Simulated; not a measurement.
**CH₇GaSSi: trial inputs and their diagnosis**

3 inputs were typed for CH₇GaSSi. Each is run as it stands; the log then has to tell whether the result can be used.

Program: an electronic-structure code, Gaussian basis. Level of theory: the settings change from run to run. These are calculated values, not measurements.

### 1 The molecule

The geometry comes from an earlier relaxation with PBE0-D4 in a triple-zeta def2 set; it is a stationary point, not always the lowest conformer.

SMILES `S[SiH2][CH2][GaH2]`, 11 atoms, charge 0, spin multiplicity 1.

Atoms are counted from 1 here; the program's logs count them from 0.

Bond lengths: S1–Si2 2.144 Å, S1–H5 1.344 Å, Si2–C3 1.857 Å, Si2–H6 1.487 Å, Si2–H7 1.488 Å, C3–Ga4 1.972 Å, C3–H8 1.095 Å, C3–H9 1.094 Å, Ga4–H10 1.570 Å, Ga4–H11 1.570 Å. Angles: Si2–S1–H5 94.6°, S1–Si2–C3 114.2°, S1–Si2–H6 103.2°, S1–Si2–H7 109.9°, C3–Si2–H6 111.3°, C3–Si2–H7 109.4°, H6–Si2–H7 108.6°, Si2–C3–Ga4 113.5°, Si2–C3–H8 108.2°, Si2–C3–H9 108.1°, Ga4–C3–H8 108.8°, Ga4–C3–H9 109.2°, H8–C3–H9 108.8°, C3–Ga4–H10 119.7°, C3–Ga4–H11 119.4°, H10–Ga4–H11 120.9°.

### 2 Input 1

in.yaml

```yaml
crystal:
  periodic: [false, false, false]
  atoms:
    - {symbol: S, position_ang: [-2.530754, 4.988902, 0.800674]}
    - {symbol: Si, position_ang: [0.248918, 2.042088, 0.789058]}
    - {symbol: C, position_ang: [-0.903396, -1.017861, -0.487542]}
    - {symbol: Ga, position_ang: [1.565806, -3.790038, -0.160863]}
    - {symbol: H, position_ang: [-2.813952, 5.014332, -1.723057]}
    - {symbol: H, position_ang: [0.951628, 1.814828, 3.499512]}
    - {symbol: H, position_ang: [2.514037, 2.867090, -0.659343]}
    - {symbol: H, position_ang: [-1.350649, -0.754473, -2.490023]}
    - {symbol: H, position_ang: [-2.634524, -1.525120, 0.522280]}
    - {symbol: H, position_ang: [3.526206, -4.275368, -2.334185]}
    - {symbol: H, position_ang: [1.550267, -5.472093, 2.282230]}
basis:
  gaussian: {orbitals: def2-TZVPD}
hamiltonian: {xc: {name: B97}}
output: {forces: true}
```

Started as:

```sh
dft run in.yaml --threads 4 --pin off --events-out ev --progress --plain --max-ram 10444MiB
```

Output, shortened:

```text
Functional definition: B97
  name "B97"
  cite "Becke, J. Chem. Phys. 107, 8554 (1997) doi:10.1063/1.475007"
[...]
      + integral(e_c_pw_opposite_spin*poly(b97_u_opposite, cos0, cos1, cos2))
1535 factors; their error is unknown
[...]
mean field -72206.71510474 eV, -2653.5478366298 hartree, gradient 3.5e-6 eV, S^2 0.000000; 8 other end points of the search recorded, 0 dependent functions left out
[...]
reference -72206.71517095 eV, -2653.5478390628 hartree; 37, 37 occupied and 206, 206 virtual orbitals, 1535 factors
Total energy: -72206.71517095 eV, -2653.5478390628 hartree
Atom 0 at    -2.530754     4.988902     0.800674 Å, force     0.165364    -0.456127    -2.550026 eV/Å
Atom 1 at     0.248918     2.042088     0.789058 Å, force     1.227196     0.334038     0.600871 eV/Å
Atom 2 at    -0.903396    -1.017861    -0.487542 Å, force    -2.525652    -0.055879    -1.084161 eV/Å
Atom 3 at     1.565806    -3.790038    -0.160863 Å, force     0.500718    -0.558933     0.070655 eV/Å
Atom 4 at    -2.813952     5.014332    -1.723057 Å, force     0.305879    -0.037755     2.557906 eV/Å
Atom 5 at     0.951628     1.814828     3.499512 Å, force    -0.422603     0.171594    -1.794028 eV/Å
Atom 6 at     2.514037     2.867090    -0.659343 Å, force    -1.453590    -0.519814     0.976185 eV/Å
Atom 7 at    -1.350649    -0.754473    -2.490023 Å, force     0.431741    -0.442027     3.044392 eV/Å
Atom 8 at    -2.634524    -1.525120     0.522280 Å, force     2.469834     0.778635    -1.726532 eV/Å
Atom 9 at     3.526206    -4.275368    -2.334185 Å, force    -0.674389     0.196350     0.711530 eV/Å
Atom 10 at     1.550267    -5.472093     2.282230 Å, force    -0.024498     0.589918    -0.806792 eV/Å
Dipole moment:     0.317840    -1.124231    -0.245564 e Å
```

Run time: 15 s. Hardware: 4 threads of AMD EPYC 9R45, shared host; peak memory 0.99 GiB.

What is wrong: It ended without an error, which proves nothing about the input. The coordinates are in bohr but typed as ångström. The shortest distance is 2.07 Å (C3–H9), against 1.09 Å in the relaxed molecule. Its energy is no property of the relaxed molecule. To mend it, take the coordinates from the file in ångström.

### 3 Input 2

in.yaml

```yaml
crystal:
  periodic: [false, false, false]
  atoms:
    - {symbol: S, position_ang: [-1.202536, 2.777385, 0.300145]}
    - {symbol: Si, position_ang: [0.445517, 1.037387, 0.149936]}
    - {symbol: C, position_ang: [-0.422965, -0.373818, -0.391709]}
    - {symbol: Ga, position_ang: [0.523570, -2.142927, -0.088474]}
    - {symbol: H, position_ang: [-1.616937, 2.604455, -1.101059]}
    - {symbol: H, position_ang: [0.731702, 1.066651, 1.836153]}
    - {symbol: H, position_ang: [1.270734, 1.687627, -0.347250]}
    - {symbol: H, position_ang: [-0.706321, -0.384210, -1.370689]}
    - {symbol: H, position_ang: [-1.216113, -0.735138, 0.236437]}
    - {symbol: H, position_ang: [1.787304, -2.288101, -1.256965]}
    - {symbol: H, position_ang: [0.719368, -2.975420, 1.503505]}
basis:
  gaussian: {orbitals: ANO-RCC-VTZP}
total_charge: 3
magnetization: {spin_polarized: true, initial_magnetization: 1}
hamiltonian: {xc: {name: revPBE}, dispersion: d3bj}
output: {forces: true}
```

The command is unchanged.

Output, shortened:

```text
Functional definition: revPBE
  name "revPBE"
  cite "Zhang & Yang, Phys. Rev. Lett. 80, 890 (1998) doi:10.1103/PhysRevLett.80.890"
  cite "Perdew, Burke & Ernzerhof, Phys. Rev. Lett. 77, 3865 (1996) doi:10.1103/PhysRevLett.77.3865"
[...]
1745 factors; their error is unknown
[...]
mean field -72757.10015159 eV, -2673.7741140372 hartree, gradient 9.5e-6 eV, S^2 1.682216; 17 other end points of the search recorded, 0 dependent functions left out
[...]
reference -72757.10023681 eV, -2673.7741171690 hartree; 36, 35 occupied and 203, 204 virtual orbitals, 1745 factors
Total energy: -72757.71483004 eV, -2673.7967030537 hartree
Relativity: scalar
Atom 0 at    -1.202536     2.777385     0.300145 Å, force    -0.456171    -0.249557    -1.421304 eV/Å
Atom 1 at     0.445517     1.037387     0.149936 Å, force    -7.223448    -3.399449     8.595422 eV/Å
Atom 2 at    -0.422965    -0.373818    -0.391709 Å, force    -0.003920    -1.297907     1.586824 eV/Å
Atom 3 at     0.523570    -2.142927    -0.088474 Å, force     0.529719    -0.907674     0.661913 eV/Å
Atom 4 at    -1.616937     2.604455    -1.101059 Å, force     0.268557     0.293082     1.450345 eV/Å
Atom 5 at     0.731702     1.066651     1.836153 Å, force    -0.339668    -0.161154    -1.501075 eV/Å
Atom 6 at     1.270734     1.687627    -0.347250 Å, force     8.868624     6.486456    -5.890627 eV/Å
Atom 7 at    -0.706321    -0.384210    -1.370689 Å, force    -0.698494    -0.412467    -3.509384 eV/Å
Atom 8 at    -1.216113    -0.735138     0.236437 Å, force    -1.200304     0.072212     0.811316 eV/Å
Atom 9 at     1.787304    -2.288101    -1.256965 Å, force     0.282088    -0.387101    -0.186758 eV/Å
Atom 10 at     0.719368    -2.975420     1.503505 Å, force    -0.026983    -0.036443    -0.596673 eV/Å
Dipole moment:    -0.061984     0.109286    -0.088526 e Å
```

Wall time 28 s (4 threads of AMD EPYC 9R45, shared host); peak memory 1.4 GiB.

What is wrong: The run converged, but a converged run isn't a right one. The charge is far from anything that the molecule holds. The typed spin has to follow the charge. Its coordinates are also moved off the relaxed structure (shortest distance 1.02 Å, against 1.09 Å), and have to be restored too. It asks for charge +3; the species has 0. Its energy belongs to another ion. To mend it, type the charge that the molecule really has.

### 4 Input 3

in.yaml

```yaml
crystal:
  periodic: [false, false, false]
  atoms:
    - {symbol: S, position_ang: [-0.803530, 1.848009, 0.296589]}
    - {symbol: Si, position_ang: [0.092205, 0.756438, 0.250531]}
    - {symbol: C, position_ang: [-0.286834, -0.323177, -0.180597]}
    - {symbol: Ga, position_ang: [0.580012, -1.203361, -0.059588]}
    - {symbol: H, position_ang: [-1.042355, 1.592081, -0.638262]}
    - {symbol: H, position_ang: [0.302148, 0.576219, 1.296303]}
    - {symbol: H, position_ang: [0.798222, 1.062039, -0.244237]}
    - {symbol: H, position_ang: [-0.428839, -0.279475, -0.922364]}
    - {symbol: H, position_ang: [-0.836478, -0.484235, 0.193465]}
    - {symbol: H, position_ang: [1.306191, -1.583699, -0.864638]}
    - {symbol: H, position_ang: [0.492219, -1.737423, 0.845392]}
basis:
  gaussian: {orbitals: def2-SVP, final_grid: {core_spheres: 20, valence_spheres: 16, degree: 47}}
total_charge: -1
magnetization: {spin_polarized: true, initial_magnetization: 1}
hamiltonian: {xc: {name: SPW92}, pseudopotentials: {relativity: none}}
```

Same command.

Output:

```text
Functional definition: SPW92
  name "SPW92"
  cite "Dirac, Proc. Camb. Phil. Soc. 26, 376 (1930) doi:10.1017/S0305004100016108"
  cite "Slater, Phys. Rev. 81, 385 (1951) doi:10.1103/PhysRev.81.385"
  cite "Perdew & Wang, Phys. Rev. B 45, 13244 (1992) doi:10.1103/PhysRevB.45.13244"
  exchange = slater_x
  correlation = pw_c
1320 factors; their error is unknown
mean field evaluation 1: about -71964.8516 eV, gradient 8.4e1 eV
mean field evaluation 2: about -71862.1235 eV, gradient 1.5e2 eV
mean field evaluation 4: about -71989.5568 eV, gradient 2.7e1 eV
mean field evaluation 8: about -71991.1011 eV, gradient 3.2e-1 eV
mean field evaluation 16: about -71991.0202 eV, gradient 7.0e-4 eV
mean field -71991.02019184 eV, -2645.6211947842 hartree, gradient 1.1e-5 eV, S^2 0.750698; 1 other end points of the search recorded, 0 dependent functions left out
reference -71991.02022676 eV, -2645.6211960674 hartree; 38, 37 occupied and 79, 80 virtual orbitals, 1320 factors
Total energy: -71991.02022676 eV, -2645.6211960674 hartree
```

Wall time 0.8 s (4 threads of AMD EPYC 9R45, shared host); peak memory 0.25 GiB.

Diagnosis: The run converged, but a converged run isn't a right one. The geometry is squeezed well below its size. The shortest distance is 0.68 Å (C3–H9), against 1.09 Å in the relaxed molecule. It also asks for charge -1 and multiplicity 2, another species or state than the molecule above. Its energy is no property of the relaxed molecule. To mend it, use the relaxed coordinates, and set charge and spin to those of the species named.

### 5 How the tries ended

```
input                level      ended                                                    cause   time
    1       B97/def2-TZVPD  converged        the coordinates are in bohr but typed as ångström   15 s
    2  revPBE/ANO-RCC-VTZP  converged  the charge is far from anything that the molecule holds   28 s
    3       SPW92/def2-SVP  converged             the geometry is squeezed well below its size  0.8 s
```

3 converged. The dangerous case is the input that converges on a wrong geometry, charge, spin, basis or grid: often only a look at the input shows it.
